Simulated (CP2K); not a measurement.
# CH6Ge (methyl germane): r2SCAN/TZV2P-MOLOPT-SCAN-GTH (core potential)

Aim: a single-point energy of CH6Ge (methyl germane). 

Program for the calculation: CP2K 2026.2.

1 further run of the same task is left out (set aside as unsound or not needed).

### 1 The structure to begin with

The species is CH6Ge (8 atoms), meant as a singlet with charge 0. As SMILES, `[CH3][GeH3]`. The shape is that of a PBE0-D4/def2-TZVP optimisation.

Bond lengths: C1–Ge2 1.953 Å, C1–H3 1.090 Å, C1–H4 1.090 Å, C1–H5 1.091 Å, Ge2–H6 1.539 Å, Ge2–H7 1.539 Å, Ge2–H8 1.539 Å. Some angles: C1–Ge2–H6 110.4°, C1–Ge2–H7 110.4°, C1–Ge2–H8 110.4°, Ge2–C1–H3 110.3°, Ge2–C1–H4 110.3°, Ge2–C1–H5 110.3°, H6–Ge2–H7 108.5°, H6–Ge2–H8 108.5°, H7–Ge2–H8 108.5°, H3–C1–H4 108.6°.

### 2 The energy at r2SCAN/TZV2P-MOLOPT-SCAN-GTH (core potential)

molecule.xyz reads:

```xyz
8

C     -0.310900     0.190300    -0.971400
Ge     0.296900    -0.181900     0.846700
H     -1.380100     0.404200    -0.976500
H      0.218800     1.052200    -1.378400
H     -0.124600    -0.669400    -1.616000
H      0.030700     1.028200     1.760100
H      1.807100    -0.479600     0.857700
H     -0.445700    -1.401200     1.422100
```

qs.inp reads:

```
&GLOBAL
  PROJECT_NAME qs
  RUN_TYPE ENERGY
  PRINT_LEVEL MEDIUM
&END GLOBAL

&FORCE_EVAL
  METHOD Quickstep
  &DFT
    BASIS_SET_FILE_NAME BASIS_MOLOPT_UZH
    POTENTIAL_FILE_NAME POTENTIAL_UZH
    # Quickstep
    &QS
      METHOD GPW
      EPS_DEFAULT 1.0E-10
    &END QS
    # real-space grids
    &MGRID
      CUTOFF 550
      REL_CUTOFF 50
      NGRIDS 4
    &END MGRID
    # no periodic images
    &POISSON
      PERIODIC NONE
      POISSON_SOLVER MULTIPOLE
    &END POISSON
    # self-consistent field
    &SCF
      SCF_GUESS ATOMIC
      EPS_SCF 1.0E-06
      MAX_SCF 30
      &OT
        MINIMIZER CG
        PRECONDITIONER FULL_ALL
      &END OT
      &OUTER_SCF
        EPS_SCF 1.0E-06
        MAX_SCF 8
      &END OUTER_SCF
    &END SCF
    # exchange and correlation
    &XC
      &XC_FUNCTIONAL
        &MGGA_X_R2SCAN
        &END MGGA_X_R2SCAN
        &MGGA_C_R2SCAN
        &END MGGA_C_R2SCAN
      &END XC_FUNCTIONAL
    &END XC
    # extra output
    &PRINT
      &MOMENTS
        PERIODIC F
        REFERENCE COM
        MAX_MOMENT 1
      &END MOMENTS
      &MO_CUBES
        NLUMO 1
        NHOMO -1
        WRITE_CUBE F
      &END MO_CUBES
      &HIRSHFELD OFF
      &END HIRSHFELD
    &END PRINT
  &END DFT
  # structure
  &SUBSYS
    # box in angstrom
    &CELL
      ABC 10.2 9.5 10.4
      PERIODIC NONE
    &END CELL
    &TOPOLOGY
      COORD_FILE_NAME molecule.xyz
      COORD_FILE_FORMAT XYZ
      &CENTER_COORDINATES
      &END CENTER_COORDINATES
    &END TOPOLOGY
    &KIND C
      BASIS_SET TZV2P-MOLOPT-SCAN-GTH-q4
      POTENTIAL GTH-SCAN-q4
    &END KIND
    &KIND Ge
      BASIS_SET TZV2P-MOLOPT-SCAN-GTH-q4
      POTENTIAL GTH-SCAN-q4
    &END KIND
    &KIND H
      BASIS_SET TZV2P-MOLOPT-SCAN-GTH-q1
      POTENTIAL GTH-SCAN-q1
    &END KIND
  &END SUBSYS
&END FORCE_EVAL
```

Run with:

```sh
OMP_NUM_THREADS=1 cp2k.psmp qs.inp > qs.out
```

**Question.** What will come out? Wanted: total energy; dipole moment; HOMO energy; LUMO energy; HOMO–LUMO gap.

Answer, from the run:

At r2SCAN/TZV2P-MOLOPT-SCAN-GTH (core potential):

| quantity | value |
| --- | --- |
| total energy | -13.18482 Eh |
| dipole moment | 0.75 D |
| HOMO energy | -7.94 eV |
| LUMO energy | 0.82 eV |
| HOMO–LUMO gap | 8.76 eV |

What this shows: Experiment gives 0.64 D for the dipole moment (NIST CCCBDB), so the computed value is 0.11 D (17 %) too high.

**Sources of the measured values.**

NIST CCCBDB quotes, for the gas: dipole moment 0.64 D.

Run time: the CP2K run behind this (8 atoms in its input) took 4.8 min (wall time) on one thread of AMD EPYC (Zen 3). The host was shared, so the time is rough.
